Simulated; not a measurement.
# Sn: convergence and cost, part 2 of 4

This session on Sn sets out to relax the cell with several choices of functional.

DFT r2SCAN, scalar-relativistic, plane waves, PAW for the base; runs at other levels say so in their headings and inputs. Steps at another level of theory say so in their titles or inputs.

### 4 Relaxation, functional: PBEsol

input.yaml

```yaml
crystal:
  lattice:
    - [-1.59075, 1.59075, 2.91565]
    - [1.59075, -1.59075, 2.91565]
    - [1.59075, 1.59075, -2.91565]
  atoms:
    - { symbol: Sn, position: [0.0, 0.0, 0.0] }
basis:
  ecutwfc: 420
kpoints:
  mp_grid: { grid: [18, 18, 18] }
hamiltonian:
  xc: pbesol
scf:
  occupations: { method: gaussian, width: 0.1 }
output:
  forces: true
  stress: true
  eigenvalues: true
relax:
  adjacent_minimum: "off"
  f_tol: 0.01
  max_steps: 60
  cell: { stress_tol: 0.05 }
```

Run with:

```bash
$ dft run input.yaml --threads 1 --pin off --max-ram 2560MiB --backend cpu --events-out ev --progress --plain --runs-dir out
```

What it wrote:

```text
Warning: RAYON_NUM_THREADS=1 ignored (pool sized by the plan → 1); use --threads N
Engine: dft, x86_64-unknown-linux-gnu
Pseudopotentials: kind: paw
Pseudopotential: Sn, paw, valence charge 14, recommended cutoff 420 eV (normal), Sn.paw
Functional definition: PBEsol
  exchange = pbesol_x
  correlation = pbesol_c
Crystal: 1 atoms, lattice volume = 29.512 Å³
Basis set: ecut = 420 eV, 581 PW (Γ), exchange–correlation on 50×50×50 points (8 copies of the dense FFT grid, shifted against one another)
Bands: 11, of which v1, the nominal top of the filled ones, is band 7 counted from 1 (6 counted from 0)
Symmetry: 16 space group operations
Space group: I4/mmm (ITA 139), of the structure as read, at distance tolerance 3.1e-5 Å
k-points: 480 of 5832
Non-local potential: Sn, projectors of the file, l = 0: 2, l = 1: 2, l = 2: 2, l = 3: 2
PAW form: soft (Blöchl's): semilocal exchange-correlation on the pseudo side does not see the compensation charge
PAW frozen core: Sn, regenerated for the run's functional, and the local potential with it (the file was generated under x = pbe(κ = 0.804, μ = 0.2195149727645171), c = pbe(β = 0.06672455060314922))
PAW one-centre angular grid: Sn, 590 points (default); XC on 64 Gauss nodes
Initial density: superposition of atomic densities (neutral atoms: chi_scale 0, normalization atom), corrected by the library's trained network
Initial wavefunctions: pseudopotential atomic-orbital guess
Functional: x = pbesol(κ = 0.804, μ = 0.12345679012345678), c = pbesol(β = 0.046)
SCF iter   1: F=—  HF=-5949.681921 eV  |F-HF|=—  |Δ(HF+E_count)|=         —  Δρ=2.65e-3  dr2=1.26e-3  ethr=1.77e-3  ⟨swp⟩=5.0  Hψ=31108  notcnv=0
preconditioner: auto → Kerker (q_TF=auto, 2.409 Å⁻¹)  [metal: Δε(μ)=0.014 eV  Ē_g=22.701 eV  σ=0.100 eV  W_gap=0.08  n_scr=10 (ndim 8)  ℏωp=25.6 eV  f_vac=0.000  D(μ)=0.59/eV (n_scr^D=0)]
SCF iter   2: F=—  HF=-5949.680742 eV  |F-HF|=—  |Δ(HF+E_count)|=   1.18e-3  Δρ=1.27e-3  dr2=3.37e-4  ethr=9.01e-6  ⟨swp⟩=2.1  Hψ=10203  notcnv=0
SCF iter   3: F=—  HF=-5949.680627 eV  |F-HF|=—  |Δ(HF+E_count)|=   1.14e-4  Δρ=1.82e-4  dr2=8.43e-6  ethr=2.41e-6  ⟨swp⟩=2.0  Hψ=8526  notcnv=0
SCF iter   4: F=—  HF=-5949.680626 eV  |F-HF|=—  |Δ(HF+E_count)|=   1.42e-6  Δρ=1.58e-4  dr2=6.84e-6  ethr=6.02e-8  ⟨swp⟩=2.0  Hψ=8549  notcnv=0
SCF iter   5: F=—  HF=-5949.680621 eV  |F-HF|=—  |Δ(HF+E_count)|=   4.58e-6  Δρ=4.76e-5  dr2=8.54e-7  ethr=4.89e-8  ⟨swp⟩=2.2  Hψ=8093  notcnv=0
SCF iter   6: F=-5949.680621 eV  HF=-5949.680621 eV  |F-HF|=2.43e-8  |Δ(HF+E_count)|=   6.16e-7  Δρ=8.32e-6  dr2=2.55e-8  ethr=7.14e-10  ⟨swp⟩=4.2  Hψ=24792  notcnv=0
SCF 1 converged in 6 iterations: F = -5949.680621 eV  dr2 = 2.55e-8
relax step   1: F+E_penalty+E_count = -5949.68062056 eV  Δ(F+E_penalty+E_count) = +0.000e0 eV  max|allowed force component| = 0.000e0 eV/Å  Δτ_max = 0.0000 Å  P = -4.105 GPa  Ω = 29.512 Å³  (6 SCF iters, dr2 threshold 1.00e-7 eV, accepted)
Crystal: 1 atoms, lattice volume = 26.810 Å³
Basis set: ecut = 420 eV, 509 PW (Γ), exchange–correlation on 50×50×50 points (8 copies of the dense FFT grid, shifted against one another)
Initial density: handed on by an earlier stage of this run
Initial wavefunctions: those handed on with the density
iter 1 solved again at ethr=2.26e-6 eV; its pass at ethr=3.10e-3 eV (dr2=3.16e-4 eV) is discarded
SCF iter   1: F=—  HF=-5949.729000 eV  |F-HF|=—  |Δ(HF+E_count)|=         —  Δρ=1.15e-3  dr2=3.59e-4  ethr=2.26e-6  ⟨swp⟩=2.0  Hψ=50576  notcnv=0
preconditioner: auto → Kerker (q_TF=auto, 2.448 Å⁻¹)  [metal: Δε(μ)=0.013 eV  Ē_g=23.160 eV  σ=0.100 eV  W_gap=0.07  n_scr=10 (ndim 8)  ℏωp=26.8 eV  f_vac=0.000  D(μ)=0.66/eV (n_scr^D=0)]
SCF iter   2: F=—  HF=-5949.728952 eV  |F-HF|=—  |Δ(HF+E_count)|=   4.83e-5  Δρ=7.49e-4  dr2=1.41e-4  ethr=2.26e-6  ⟨swp⟩=2.0  Hψ=7933  notcnv=0
SCF iter   3: F=—  HF=-5949.728932 eV  |F-HF|=—  |Δ(HF+E_count)|=   1.98e-5  Δρ=1.54e-4  dr2=7.74e-6  ethr=1.01e-6  ⟨swp⟩=2.0  Hψ=6869  notcnv=0
SCF iter   4: F=—  HF=-5949.728931 eV  |F-HF|=—  |Δ(HF+E_count)|=   7.02e-7  Δρ=3.69e-5  dr2=3.20e-7  ethr=5.53e-8  ⟨swp⟩=2.0  Hψ=8331  notcnv=0
SCF iter   5: F=-5949.728931 eV  HF=-5949.728931 eV  |F-HF|=3.15e-9  |Δ(HF+E_count)|=   4.47e-8  Δρ=5.93e-6  dr2=1.27e-8  ethr=7.14e-10  ⟨swp⟩=5.4  Hψ=23581  notcnv=0
SCF 2 converged in 5 iterations: F = -5949.728931 eV  dr2 = 1.27e-8
relax step   2: F+E_penalty+E_count = -5949.72893132 eV  Δ(F+E_penalty+E_count) = -4.831e-2 eV  max|allowed force component| = 0.000e0 eV/Å  Δτ_max = 0.0000 Å  P = -0.208 GPa  Ω = 26.810 Å³  energy of the carried Pulay correction = +4.656e-4 eV  (5 SCF iters, dr2 threshold 1.00e-7 eV, accepted)
Crystal: 1 atoms, lattice volume = 26.124 Å³
Basis set: ecut = 420 eV, 501 PW (Γ), exchange–correlation on 50×50×50 points (8 copies of the dense FFT grid, shifted against one another)
iter 1 solved again at ethr=3.37e-6 eV; its pass at ethr=3.10e-3 eV (dr2=4.72e-4 eV) is discarded
SCF iter   1: F=—  HF=-5949.743963 eV  |F-HF|=—  |Δ(HF+E_count)|=         —  Δρ=1.20e-3  dr2=5.11e-4  ethr=3.37e-6  ⟨swp⟩=2.3  Hψ=48926  notcnv=0
preconditioner: auto → Kerker (q_TF=auto, 2.459 Å⁻¹)  [metal: Δε(μ)=0.011 eV  Ē_g=23.270 eV  σ=0.100 eV  W_gap=0.06  n_scr=10 (ndim 8)  ℏωp=27.2 eV  f_vac=0.000  D(μ)=0.53/eV (n_scr^D=0)]
SCF iter   2: F=—  HF=-5949.743878 eV  |F-HF|=—  |Δ(HF+E_count)|=   8.50e-5  Δρ=8.10e-4  dr2=2.38e-4  ethr=3.37e-6  ⟨swp⟩=1.0  Hψ=5280  notcnv=0
SCF iter   3: F=—  HF=-5949.743804 eV  |F-HF|=—  |Δ(HF+E_count)|=   7.39e-5  Δρ=7.34e-5  dr2=1.16e-6  ethr=1.70e-6  ⟨swp⟩=1.5  Hψ=5630  notcnv=0
SCF iter   4: F=—  HF=-5949.743804 eV  |F-HF|=—  |Δ(HF+E_count)|=   4.77e-7  Δρ=2.33e-5  dr2=1.27e-7  ethr=7.14e-10  ⟨swp⟩=6.9  Hψ=29911  notcnv=0
SCF iter   5: F=-5949.743804 eV  HF=-5949.743804 eV  |F-HF|=3.32e-10  |Δ(HF+E_count)|=   6.13e-9  Δρ=5.20e-6  dr2=8.43e-9  ethr=7.14e-10  ⟨swp⟩=4.1  Hψ=15433  notcnv=0
SCF 3 converged in 5 iterations: F = -5949.743804 eV  dr2 = 8.43e-9
relax step   3: F+E_penalty+E_count = -5949.74380371 eV  Δ(F+E_penalty+E_count) = -1.487e-2 eV  max|allowed force component| = 0.000e0 eV/Å  Δτ_max = 0.0000 Å  P = +0.959 GPa  Ω = 26.124 Å³  energy of the carried Pulay correction = +5.832e-4 eV  (5 SCF iters, dr2 threshold 1.00e-7 eV, accepted)
Crystal: 1 atoms, lattice volume = 25.984 Å³
Basis set: ecut = 420 eV, 525 PW (Γ), exchange–correlation on 50×50×50 points (8 copies of the dense FFT grid, shifted against one another)
iter 1 solved again at ethr=8.23e-6 eV; its pass at ethr=3.10e-3 eV (dr2=1.15e-3 eV) is discarded
SCF iter   1: F=—  HF=-5949.753513 eV  |F-HF|=—  |Δ(HF+E_count)|=         —  Δρ=2.04e-3  dr2=1.26e-3  ethr=8.23e-6  ⟨swp⟩=2.1  Hψ=49334  notcnv=0
preconditioner: auto → none  [metal: Δε(μ)=0.031 eV  Ē_g=23.264 eV  σ=0.100 eV  W_gap=0.17  n_scr=8 (ndim 8)  ℏωp=27.3 eV  f_vac=0.000  D(μ)=0.54/eV (n_scr^D=0)]
SCF iter   2: F=—  HF=-5949.753220 eV  |F-HF|=—  |Δ(HF+E_count)|=   2.93e-4  Δρ=8.79e-4  dr2=2.06e-4  ethr=8.23e-6  ⟨swp⟩=1.0  Hψ=5280  notcnv=0
SCF iter   3: F=—  HF=-5949.753185 eV  |F-HF|=—  |Δ(HF+E_count)|=   3.52e-5  Δρ=7.71e-5  dr2=9.86e-7  ethr=1.47e-6  ⟨swp⟩=1.6  Hψ=5750  notcnv=0
SCF iter   4: F=—  HF=-5949.753185 eV  |F-HF|=—  |Δ(HF+E_count)|=   4.38e-7  Δρ=2.87e-5  dr2=1.34e-7  ethr=7.14e-10  ⟨swp⟩=7.0  Hψ=29950  notcnv=0
SCF iter   5: F=-5949.753185 eV  HF=-5949.753185 eV  |F-HF|=4.07e-10  |Δ(HF+E_count)|=   1.78e-8  Δρ=1.84e-6  dr2=1.00e-9  ethr=7.14e-10  ⟨swp⟩=4.2  Hψ=17270  notcnv=0
SCF 4 converged in 5 iterations: F = -5949.753185 eV  dr2 = 1.00e-9
relax step   4: F+E_penalty+E_count = -5949.75318542 eV  Δ(F+E_penalty+E_count) = -9.382e-3 eV  max|allowed force component| = 0.000e0 eV/Å  Δτ_max = 0.0000 Å  P = +1.176 GPa  Ω = 25.984 Å³  energy of the carried Pulay correction = +5.940e-4 eV  (5 SCF iters, dr2 threshold 1.00e-7 eV, accepted)
Crystal: 1 atoms, lattice volume = 26.489 Å³
Basis set: ecut = 420 eV, 533 PW (Γ), exchange–correlation on 50×50×50 points (8 copies of the dense FFT grid, shifted against one another)
iter 1 solved again at ethr=1.27e-7 eV; its pass at ethr=3.10e-3 eV (dr2=1.78e-5 eV) is discarded
SCF iter   1: F=—  HF=-5949.754998 eV  |F-HF|=—  |Δ(HF+E_count)|=         —  Δρ=2.70e-4  dr2=1.94e-5  ethr=1.27e-7  ⟨swp⟩=3.0  Hψ=48606  notcnv=0
preconditioner: auto → none  [metal: Δε(μ)=0.016 eV  Ē_g=23.170 eV  σ=0.100 eV  W_gap=0.09  n_scr=8 (ndim 8)  ℏωp=27.0 eV  f_vac=0.000  D(μ)=0.55/eV (n_scr^D=0)]
SCF iter   2: F=—  HF=-5949.754994 eV  |F-HF|=—  |Δ(HF+E_count)|=   4.61e-6  Δρ=1.31e-4  dr2=2.59e-6  ethr=1.27e-7  ⟨swp⟩=2.6  Hψ=9188  notcnv=0
SCF iter   3: F=—  HF=-5949.754994 eV  |F-HF|=—  |Δ(HF+E_count)|=   3.07e-7  Δρ=2.74e-5  dr2=1.40e-7  ethr=1.85e-8  ⟨swp⟩=1.1  Hψ=5516  notcnv=0
SCF iter   4: F=-5949.754994 eV  HF=-5949.754994 eV  |F-HF|=1.27e-11  |Δ(HF+E_count)|=   5.21e-8  Δρ=2.08e-6  dr2=1.40e-9  ethr=7.14e-10  ⟨swp⟩=5.6  Hψ=25816  notcnv=0
SCF 5 converged in 4 iterations: F = -5949.754994 eV  dr2 = 1.40e-9
relax step   5: F+E_penalty+E_count = -5949.75499396 eV  Δ(F+E_penalty+E_count) = -1.809e-3 eV  max|allowed force component| = 0.000e0 eV/Å  Δτ_max = 0.0000 Å  P = +0.054 GPa  Ω = 26.489 Å³  energy of the carried Pulay correction = +4.994e-4 eV  (4 SCF iters, dr2 threshold 1.00e-7 eV, accepted)
Crystal: 1 atoms, lattice volume = 26.512 Å³
iter 1 solved again at ethr=4.69e-9 eV; its pass at ethr=3.10e-3 eV (dr2=6.56e-7 eV) is discarded
SCF iter   1: F=—  HF=-5949.755011 eV  |F-HF|=—  |Δ(HF+E_count)|=         —  Δρ=5.24e-5  dr2=7.73e-7  ethr=4.69e-9  ⟨swp⟩=3.0  Hψ=47060  notcnv=0
preconditioner: auto → none  [metal: Δε(μ)=0.032 eV  Ē_g=23.157 eV  σ=0.100 eV  W_gap=0.18  n_scr=8 (ndim 8)  ℏωp=27.0 eV  f_vac=0.000  D(μ)=0.56/eV (n_scr^D=0)]
SCF iter   2: F=—  HF=-5949.755011 eV  |F-HF|=—  |Δ(HF+E_count)|=   9.20e-8  Δρ=2.39e-5  dr2=1.35e-7  ethr=4.69e-9  ⟨swp⟩=1.0  Hψ=5285  notcnv=0
SCF iter   3: F=-5949.755011 eV  HF=-5949.755011 eV  |F-HF|=4.01e-10  |Δ(HF+E_count)|=   6.70e-9  Δρ=2.46e-6  dr2=1.17e-9  ethr=1.26e-10  ⟨swp⟩=3.4  Hψ=19971  notcnv=0
SCF 6 converged in 3 iterations: F = -5949.755011 eV  dr2 = 1.17e-9
relax step   6: F+E_penalty+E_count = -5949.75501120 eV  Δ(F+E_penalty+E_count) = -1.724e-5 eV  max|allowed force component| = 0.000e0 eV/Å  Δτ_max = 0.0000 Å  P = +0.006 GPa  Ω = 26.512 Å³  energy of the carried Pulay correction = +4.948e-4 eV  (3 SCF iters, dr2 threshold 1.76e-8 eV, accepted)
Basis set: ecut = 420 eV, 533 PW (Γ), exchange–correlation on 48×48×48 points (8 copies of the dense FFT grid, shifted against one another)
Initial wavefunctions: pseudopotential atomic-orbital guess (no wavefunctions were taken with the density)
iter 1 solved again at ethr=1.87e-7 eV; its pass at ethr=3.10e-3 eV (dr2=2.61e-5 eV) is discarded
SCF iter   1: F=—  HF=-5949.754749 eV  |F-HF|=—  |Δ(HF+E_count)|=         —  Δρ=8.74e-5  dr2=2.96e-7  ethr=1.87e-7  ⟨swp⟩=2.6  Hψ=43578  notcnv=0
SCF iter   2: F=—  HF=-5949.754750 eV  |F-HF|=—  |Δ(HF+E_count)|=   5.26e-7  Δρ=4.23e-5  dr2=6.57e-8  ethr=2.11e-9  ⟨swp⟩=2.4  Hψ=8670  notcnv=0
SCF iter   3: F=—  HF=-5949.754750 eV  |F-HF|=—  |Δ(HF+E_count)|=   1.41e-7  Δρ=6.17e-6  dr2=1.52e-9  ethr=4.70e-10  ⟨swp⟩=2.4  Hψ=7031  notcnv=0
SCF iter   4: F=—  HF=-5949.754750 eV  |F-HF|=—  |Δ(HF+E_count)|=   3.85e-9  Δρ=8.13e-7  dr2=6.18e-11  ethr=1.08e-11  ⟨swp⟩=2.0  Hψ=8645  notcnv=0
SCF iter   5: F=-5949.754750 eV  HF=-5949.754750 eV  |F-HF|=4.55e-12  |Δ(HF+E_count)|=  3.64e-11  Δρ=4.56e-8  dr2=3.37e-13  ethr=1.00e-12  ⟨swp⟩=5.2  Hψ=18458  notcnv=0
SCF 7 converged in 5 iterations: F = -5949.754750 eV  dr2 = 3.37e-13
relax step   7: F+E_penalty+E_count = -5949.75474984 eV  Δ(F+E_penalty+E_count) = +2.614e-4 eV  max|allowed force component| = 0.000e0 eV/Å  Δτ_max = 0.0000 Å  P = +0.003 GPa  Ω = 26.512 Å³  stress off target by 4.58e-2 GPa  SCF on the basis re-selected at this cell (its energy is not comparable with the rows above)  (5 SCF iters)
basis re-selected at this cell: Δ(F+E_penalty+E_count) = +2.614e-4 eV, ΔP = -0.003 GPa vs the last step (what re-selecting the basis moved, of the pressure what is left beyond the Pulay correction that the steps carried, after the strain that the cell walked since its last selection, with what the two solves' SCF thresholds leave and, on support functions, any second-order correction that the steps lacked; it is no measure of the basis error at this ecutwfc). The dense FFT grid was sized anew with the basis: this SCF ran on 24×24×24 points, the steps before it on 25×25×25, so part of this shift can come from that change (see relax.cell in the input reference). This SCF's stress stands 4.58e-2 GPa from its target on what of the cell is left free (relax.cell.stress_tol is 5.00e-2 GPa) and its largest allowed force component is 0.00e0 eV/Å (relax.f_tol is 1.00e-2 eV/Å): within both
SCF converged after 5 iterations
Free energy (F): -5949.754750 eV
Harris-Foulkes:  -5949.754750 eV  (|F-HF|=4.55e-12)
Internal energy: -5949.751938 eV  (E = F + TS)
E sigma→0 (E₀):  -5949.753344 eV
Entropy (-TS):   -0.002812 eV (-2.812 meV/atom)
Fermi energy:    11.179004 eV
--- Per-component energies (eV) ---
  E_band       = -77.184483
  E_kinetic    = 186.713225
  E_local      = -808.583593  (includes V_loc(G=0)·N_el)
  E_nonlocal   = -30.904191
  E_hartree    = 512.504169
  E_xc         = -379.914697
  E_vxc        = -97.598837  (∫ρ·V_xc dr)
  E_paw        = -4063.326497  (= ΣΔE_a)
  E_vpaw       = -351.819411  (= ΣTr[D̂ρ^β])
  E_aug_tail   = -0.000000  (compensation charges beyond the density's cutoff)
  E_ewald      = -1366.525193
  E_core_change = 0.284840  (= ΣΔE_core)
  E_smearing   = -0.002812  (= −TS)
  E_closure    = 0.000000  (closes the sum)
  Σ components = -5949.754750   (vs F -5949.754750, Δ=0.00e0)
--- Forces (eV/Å), atoms counted from 1 ---
  atom   1  Sn    -0.00000000     0.00000000     0.00000000
  max |Σ_I F_I| component: 3.94e-31 eV/Å
--- Stress (GPa, compression-positive) ---
        0.027656       0.000000       0.000000
        0.000000       0.027656       0.000000
        0.000000       0.000000      -0.045776
  P = ⅓ Tr σ = 0.0032 GPa (0.032 kbar)
--- Band table (eV; the first three rows and the last of 480) ---
  k-point 0: bands = ["-10.4243", "-10.3391", "-10.3391", "-10.3252", "-10.2441", "-0.2140", "19.0032", "19.0032", "19.0343", "21.8723", "22.8850"]
  k-point 1: bands = ["-10.4161", "-10.3424", "-10.3354", "-10.3226", "-10.2472", "-0.1214", "18.4391", "18.5888", "18.6354", "21.1539", "23.5726"]
  k-point 2: bands = ["-10.3922", "-10.3521", "-10.3247", "-10.3160", "-10.2555", "0.1570", "17.3256", "17.6356", "17.7678", "20.1321", "24.2289"]
  k-point 479: bands = ["-10.4940", "-10.4034", "-10.1974", "-10.1873", "-10.1873", "5.1938", "6.8432", "14.1469", "14.1469", "17.6832", "17.7142"]
--- Relaxed structure (6 steps of the walk, 6 accepted, 1 SCFs on fresh bases) ---
  F+E_penalty+E_count = -5949.75474984 eV   max|allowed force component| = 0.000e0 eV/Å   (the final SCF, on the basis selected at the relaxed cell)
  cell:  # Å, volume = 26.5119 Å³
    - [-1.6173260936861689, 1.6173260936861689, 2.533879965893735]
    - [1.6173260936861689, -1.6173260936861689, 2.533879965893735]
    - [1.6173260936861689, 1.6173260936861689, -2.533879965893735]
  atoms:
    - { symbol: Sn, position: [0.0, 0.0, 0.0] }
```

It took 1.8 min on 1 thread of AMD EPYC (Zen 3), shared host; peak memory 0.48 GiB.

Relaxation path:

| step | E - E(step 1) (eV/cell) | largest force component (eV/Å) | pressure (GPa) | volume (Å³) |
| --- | --- | --- | --- | --- |
| 1 | 0.0000 | 0.0000 | -4.11 | 29.51 |
| 2 | -0.0483 | 0.0000 | -0.21 | 26.81 |
| 3 | -0.0632 | 0.0000 | 0.96 | 26.12 |
| 4 | -0.0726 | 0.0000 | 1.18 | 25.98 |
| 5 | -0.0744 | 0.0000 | 0.05 | 26.49 |
| 6 | -0.0744 | 0.0000 | 0.01 | 26.51 |
| 7 | -0.0741 | 0.0000 | 0.00 | 26.51 |

Step 1 is the start. Step 7 repeats the geometry before it on a plane-wave basis chosen anew for that cell, so its energy need not be comparable with the rows above.

Lengths and angles in the start's conventional setting:

|  | before | after | change |
| --- | --- | --- | --- |
| a (Å) | 3.182 | 3.235 | +1.7 % |
| b (Å) | 3.182 | 3.235 | +1.7 % |
| c (Å) | 5.831 | 5.068 | -13.1 % |
| volume (Å³/atom) | 29.51 | 26.51 | -10.2 % |
| shortest distance (Å) | 3.182 | 3.235 | +1.7 % |
| space group (0.01 Å) | I4/mmm | I4/mmm | same |

Forces and stress were held to the start's 16 operations: a distortion of lower symmetry was not tested.

This run gives -5949.7533 eV/atom at zero smearing, volume 26.51 Å³/atom and no gap on the mesh.

[end of part 2 of 4]
